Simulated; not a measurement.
# YBRh3: trial inputs

Aim: change settings of a sound input for YBRh3 at random, sound and unsound, see how each run ends, and step back from each failure until it runs.

Program: an electronic-structure code. Level of theory: DFT PBE, scalar-relativistic, plane waves, PAW for the reference; the trials change it, as their inputs show. These are calculated values, not measurements.

6 further runs of the same task are left out: 1 for a broken database entry, 2 for a known fault of the program, 2 that didn't finish, 1 set aside as unsound or not needed.

## (1) The structure to begin with

The structure is cubic, space group Pm-3m (No. 221). The conventional cell has a = 4.164 Å, b = 4.164 Å, c = 4.164 Å, α = 90.00°, β = 90.00°, γ = 90.00°. Y (site symmetry m-3m) is surrounded by 12 Rh at 2.94 Å. Around B (site symmetry m-3m) lie 6 Rh at 2.08 Å. Rh (site symmetry 4/mmm) has 2 B at 2.08 Å as nearest neighbours.

Coordinates:

```
Y B Rh
1.0
     4.16410    0.00000    0.00000
     0.00000    4.16410    0.00000
     0.00000    0.00000    4.16410
Y B Rh
1 1 3
Cartesian
  0.0000 0.0000 0.0000
  2.0821 2.0821 2.0821
  0.0000 2.0821 2.0821
  2.0821 0.0000 2.0821
  2.0821 2.0821 0.0000
```

The structure comes from the Crystallography Open Database; it is used as listed.

## (2) Reference input and run

The input, input.yaml:

```yaml
crystal:
  lattice:
    - [4.1641, 0.0, 0.0]
    - [0.0, 4.1641, 0.0]
    - [0.0, 0.0, 4.1641]
  atoms:
    - { symbol: "Y", position: [0.0, 0.0, 0.0] }
    - { symbol: B, position: [0.5, 0.5, 0.5] }
    - { symbol: Rh, position: [0.0, 0.5, 0.5] }
    - { symbol: Rh, position: [0.5, 0.0, 0.5] }
    - { symbol: Rh, position: [0.5, 0.5, 0.0] }
basis:
  ecutwfc: 420
kpoints:
  mp_grid: { grid: [4, 4, 4] }
hamiltonian:
  xc: pbe
scf:
  occupations: { method: gaussian, width: 0.1 }
output:
  forces: true
  stress: true
  eigenvalues: true
```

Command:

```console
> dft run input.yaml --threads 1 --pin off --max-ram 1331MiB --backend cpu --events-out ev --progress --plain --runs-dir out
```

The log of the run (excerpt; [...] marks lines left out):

```text
Warning: RAYON_NUM_THREADS=1 ignored (pool sized by the plan → 1); use --threads N
[...]
Pseudopotentials: kind: paw
Pseudopotential: Y, paw, valence charge 11, recommended cutoff 420 eV (normal), Y.paw
Pseudopotential: B, paw, valence charge 3, recommended cutoff 420 eV (normal), B.paw
Pseudopotential: Rh, paw, valence charge 17, recommended cutoff 420 eV (normal), Rh.paw
Functional definition: PBE
[...]
Crystal: 5 atoms, lattice volume = 72.204 Å³
Basis set: ecut = 420 eV, 1365 PW (Γ), exchange–correlation on 60×60×60 points (8 copies of the dense FFT grid, shifted against one another)
Bands: 39, of which v1, the nominal top of the filled ones, is band 33 counted from 1 (32 counted from 0)
Symmetry: 48 space group operations
Space group: Pm-3m (ITA 221), of the structure as read, at distance tolerance 4.2e-5 Å
k-points: 10 of 64
[...]
SCF iter   1: F=—  HF=-23217.174360 eV  |F-HF|=—  |Δ(HF+E_count)|=         —  Δρ=6.54e-3  dr2=3.40e-2  ethr=1.77e-3  ⟨swp⟩=5.5  Hψ=1338  notcnv=0
[...]
SCF iter   6: F=-23217.171601 eV  HF=-23217.171601 eV  |F-HF|=2.02e-9  |Δ(HF+E_count)|=   5.32e-8  Δρ=4.67e-6  dr2=1.03e-8  ethr=1.54e-10  ⟨swp⟩=7.2  Hψ=1409  notcnv=0
[...]
SCF converged after 6 iterations
Free energy (F): -23217.171601 eV
[...]
E sigma→0 (E₀):  -23217.166813 eV
Entropy (-TS):   -0.009575 eV (-1.915 meV/atom)
Fermi energy:    17.721291 eV
[...]
--- Forces (eV/Å), atoms counted from 1 ---
  atom   1  Y     -0.00000000     0.00000000     0.00000000
  atom   2  B      0.00000000    -0.00000000    -0.00000000
  atom   3  Rh     0.00000000     0.00000000     0.00000000
  atom   4  Rh     0.00000000    -0.00000000     0.00000000
  atom   5  Rh     0.00000000     0.00000000    -0.00000000
[...]
--- Stress (GPa, compression-positive) ---
        4.870164      -0.000000       0.000000
        0.000000       4.870164       0.000000
        0.000000       0.000000       4.870164
  P = ⅓ Tr σ = 4.8702 GPa (48.702 kbar)
--- Band table (eV; the first three rows and the last of 10) ---
[...]
```

Run time: 2 s. Hardware: 1 thread of an x86-64 CPU, shared host; peak memory 0.39 GiB.

This run gives -4643.4334 eV/atom at zero smearing, pressure 4.87 GPa and no gap on the mesh.

These settings were drawn at random to show what each does; none of the numbers is a converged property of the crystal. Energies are extrapolated to zero smearing. Many trials also carry a cap on SCF cycles, which stays when other changes are undone.

## (3) Trial 1

input.yaml, as its differences from that of step 2:

```diff
@@ -16,5 +16,6 @@
 hamiltonian:
-  xc: pbe
+  xc: scan
 scf:
   occupations: { method: gaussian, width: 0.1 }
+  max_iter: 85
 output:
@@ -23 +24,3 @@
   eigenvalues: true
+dielectric:
+  field_mesh: kpoints
```

Command:

```console
> dft run input.yaml --threads 1 --pin off --max-ram 1331MiB --backend cpu --events-out ev --progress --plain --runs-dir out
```

The log of the run:

```text
Error: YAML parse error: error: line 17 column 7: hamiltonian.xc: unknown variant `scan`, expected one of `lda`, `lda-pw`, `pw92`, `pbe`, `pbesol`, `rpbe`, `revpbe`, `blyp`, `pbe0`, `revpbe0`, `b3lyp`, `b3lyp5`, `hse06`, `wpbeh`, `hiss`, `lc_wpbe`, `cam_b3lyp`, `hf`, `r2scan`, `r2scanh`, `r2scan0`, `r2scan50`
  --> <input>:17:7
   |
15 |   mp_grid: { grid: [4, 4, 4] }
16 | hamiltonian:
17 |   xc: scan
   |       ^ hamiltonian.xc: unknown variant `scan`, expected one of `lda`, `lda-pw`, `pw92`, `pbe`, `pbesol`, `rpbe`, `revpbe`, `blyp`, `pbe0`, `revpbe0`, `b3lyp`, `b3lyp5`, `hse06`, `wpbeh`, `hiss`, `lc_wpbe`, `cam_b3lyp`, `hf`, `r2scan`, `r2scanh`, `r2scan0`, `r2scan50`
18 | scf:
19 |   occupations: { method: gaussian, width: 0.1 }
   |
```

Wall time 0.02 s (1 thread, shared host); peak memory 0.05 GiB.

The program refuses the input.

## (4) Trial 1, with the functional set back

input.yaml, as its differences from that of step 3:

```diff
@@ -16,3 +16,3 @@
 hamiltonian:
-  xc: scan
+  xc: pbe
 scf:
```

Command:

```console
> dft run input.yaml --threads 1 --pin off --max-ram 1331MiB --backend cpu --events-out ev --progress --plain --runs-dir out
```

The log of the run:

```text
Error: dielectric: with output.stress: true / relax.cell: / md.ensemble: npt_langevin / elastic: — a dielectric run assembles no stress — the request is not carried onto its reference SCF, so the run would end without the tensor the deck asked for; drop the stress request and compute the stress in a separate scf run of the same crystal
```

It took 0.02 s on 1 thread, shared host; peak memory 0.05 GiB.

The program refuses the input.

With the task set back no drawn change is left, and the reference run shows that this converges.

## (5) Trial 2

input.yaml, as its differences from that of step 2:

```diff
@@ -12,3 +12,3 @@
 basis:
-  ecutwfc: 420
+  ecutwfc: -300
 kpoints:
@@ -16,5 +16,6 @@
 hamiltonian:
-  xc: pbe
+  xc: blyp
 scf:
   occupations: { method: gaussian, width: 0.1 }
+  max_iter: 90
 output:
```

Command:

```console
> dft run input.yaml --threads 1 --pin off --max-ram 1331MiB --backend cpu --events-out ev --progress --plain --runs-dir out
```

The log of the run:

```text
Error: invalid value for `basis.ecutwfc`: must be finite and > 0; got -300 eV
```

It took 0.23 s on 1 thread, shared host; peak memory 0.11 GiB.

The program refuses the input.

## (6) Trial 2, with the wavefunction cutoff set back

input.yaml, as its differences from that of step 5:

```diff
@@ -12,3 +12,3 @@
 basis:
-  ecutwfc: -300
+  ecutwfc: 420
 kpoints:
```

Command:

```console
> dft run input.yaml --threads 1 --pin off --max-ram 1331MiB --backend cpu --events-out ev --progress --plain --runs-dir out
```

The log of the run (excerpt; [...] marks lines left out):

```text
Warning: RAYON_NUM_THREADS=1 ignored (pool sized by the plan → 1); use --threads N
[...]
Pseudopotentials: kind: paw
Pseudopotential: Y, paw, valence charge 11, recommended cutoff 420 eV (normal), Y.paw
Pseudopotential: B, paw, valence charge 3, recommended cutoff 420 eV (normal), B.paw
Pseudopotential: Rh, paw, valence charge 17, recommended cutoff 420 eV (normal), Rh.paw
Functional definition: BLYP
[...]
Crystal: 5 atoms, lattice volume = 72.204 Å³
Basis set: ecut = 420 eV, 1365 PW (Γ), exchange–correlation on 60×60×60 points (8 copies of the dense FFT grid, shifted against one another)
Bands: 39, of which v1, the nominal top of the filled ones, is band 33 counted from 1 (32 counted from 0)
Symmetry: 48 space group operations
Space group: Pm-3m (ITA 221), of the structure as read, at distance tolerance 4.2e-5 Å
k-points: 10 of 64
[...]
SCF iter   1: F=—  HF=-23272.720114 eV  |F-HF|=—  |Δ(HF+E_count)|=         —  Δρ=1.91e-2  dr2=3.54e-1  ethr=1.77e-3  ⟨swp⟩=5.2  Hψ=1303  notcnv=0
[...]
SCF iter   7: F=-23272.659766 eV  HF=-23272.659766 eV  |F-HF|=1.74e-9  |Δ(HF+E_count)|=   2.82e-8  Δρ=4.43e-6  dr2=1.38e-8  ethr=1.54e-10  ⟨swp⟩=7.7  Hψ=1378  notcnv=0
[...]
SCF converged after 7 iterations
Free energy (F): -23272.659766 eV
[...]
E sigma→0 (E₀):  -23272.654993 eV
Entropy (-TS):   -0.009545 eV (-1.909 meV/atom)
Fermi energy:    18.217276 eV
[...]
--- Forces (eV/Å), atoms counted from 1 ---
  atom   1  Y      0.00000000    -0.00000000    -0.00000000
  atom   2  B      0.00000000     0.00000000     0.00000000
  atom   3  Rh     0.00000000    -0.00000000    -0.00000000
  atom   4  Rh    -0.00000000    -0.00000000    -0.00000000
  atom   5  Rh    -0.00000000     0.00000000    -0.00000000
[...]
--- Stress (GPa, compression-positive) ---
       13.431324      -0.000000       0.000000
        0.000000      13.431324       0.000000
        0.000000       0.000000      13.431324
  P = ⅓ Tr σ = 13.4313 GPa (134.313 kbar)
--- Band table (eV; the first three rows and the last of 10) ---
[...]
```

It took 2.7 s on 1 thread of an x86-64 CPU, shared host; peak memory 0.4 GiB.

The run converges in 7 SCF iterations on 10 irreducible k-points: pressure 13.43 GPa, no gap on the mesh.

## (7) Trial 3

The input, input.yaml:

```yaml
crystal:
  lattice:
    - [4.1641, 0.0, 0.0]
    - [0.0, 4.1641, 0.0]
    - [0.0, 0.0, 4.1641]
  atoms:
    - { symbol: "Y", position: [0.0, 0.0, 0.0], spin: 0.1 }
    - { symbol: B, position: [0.5, 0.5, 0.5] }
    - { symbol: Rh, position: [0.0, 0.5, 0.5], spin: 0.1 }
    - { symbol: Rh, position: [0.5, 0.0, 0.5], spin: 0.1 }
    - { symbol: Rh, position: [0.5, 0.5, 0.0], spin: 0.1 }
basis:
  ecutwfc: 420
kpoints:
  mp_grid: { grid: [3, 3, 4] }
hamiltonian:
  xc: pbe
scf:
  occupations: { method: gaussian, width: 0.1 }
  lower_state_search: "off"
output:
  forces: true
  stress: true
  eigenvalues: true
  populations: true
magnetization:
  spin_polarized: true
  magnetic_field: 100
```

Command:

```console
> dft run input.yaml --threads 1 --pin off --max-ram 1331MiB --backend cpu --events-out ev --progress --plain --runs-dir out
```

The log of the run (excerpt; [...] marks lines left out):

```text
Warning: crystal.symmetry: narrowed to the stabiliser of the k-point mesh — unitary ops 48 → 16; excluded 32 operations that carry a point of the 3×3×4 mesh (shift [0, 0, 0]) off the mesh (the run samples exactly the mesh kpoints.mp_grid names, as under crystal.symmetry.detect: false, and [...]
Warning: RAYON_NUM_THREADS=1 ignored (pool sized by the plan → 1); use --threads N
[...]
Pseudopotentials: kind: paw
Pseudopotential: Y, paw, valence charge 11, recommended cutoff 420 eV (normal), Y.paw
Pseudopotential: B, paw, valence charge 3, recommended cutoff 420 eV (normal), B.paw
Pseudopotential: Rh, paw, valence charge 17, recommended cutoff 420 eV (normal), Rh.paw
Functional definition: PBE
[...]
Crystal: 5 atoms, lattice volume = 72.204 Å³
Basis set: ecut = 420 eV, 1365 PW (Γ), exchange–correlation on 60×60×60 points (8 copies of the dense FFT grid, shifted against one another)
Bands: 40, of which v1, the nominal top of the filled ones, is band 33 counted from 1 (32 counted from 0)
Symmetry: 16 space group operations
k-points: 9 of 36
[...]
Free energy (F): -23217.139854 eV
[...]
E sigma→0 (E₀):  -23217.129748 eV
Entropy (-TS):   -0.020211 eV (-4.042 meV/atom)
Fermi energy:    17.715863 eV
[...]
--- Forces (eV/Å), atoms counted from 1 ---
  atom   1  Y     -0.00000000    -0.00000000     0.00000000
  atom   2  B      0.00000000     0.00000000     0.00000000
  atom   3  Rh     0.00000000    -0.00000000     0.00000000
  atom   4  Rh    -0.00000000    -0.00000000     0.00000000
  atom   5  Rh     0.00000000    -0.00000000     0.00000000
[...]
--- Stress (GPa, compression-positive) ---
        4.988523       0.000000       0.000000
        0.000000       4.988523       0.000000
        0.000000       0.000000       5.136997
  P = ⅓ Tr σ = 5.0380 GPa (50.380 kbar)
--- Band table (eV; the first three rows and the last of 18) ---
[...]
--- Löwdin populations: 5 sites ---
  site symbol       q [e]    m [muB]
     0      Y     10.6938     0.0001
     1      B      3.7199    -0.0015
     2     Rh     16.7720     0.0187
     3     Rh     16.7720     0.0187
     4     Rh     16.7734     0.0198
  spilling = 0.004136 (of n_electrons = 65.000000)
```

Run time: 5.3 s. Hardware: 1 thread of an x86-64 CPU, shared host; peak memory 0.41 GiB.

The run converges in 16 SCF iterations on 9 irreducible k-points: pressure 5.04 GPa, no gap on the mesh, cell moment 0.06 μB. It warns that the mesh lowers the symmetry.

(Continued in part 2 of 2.)
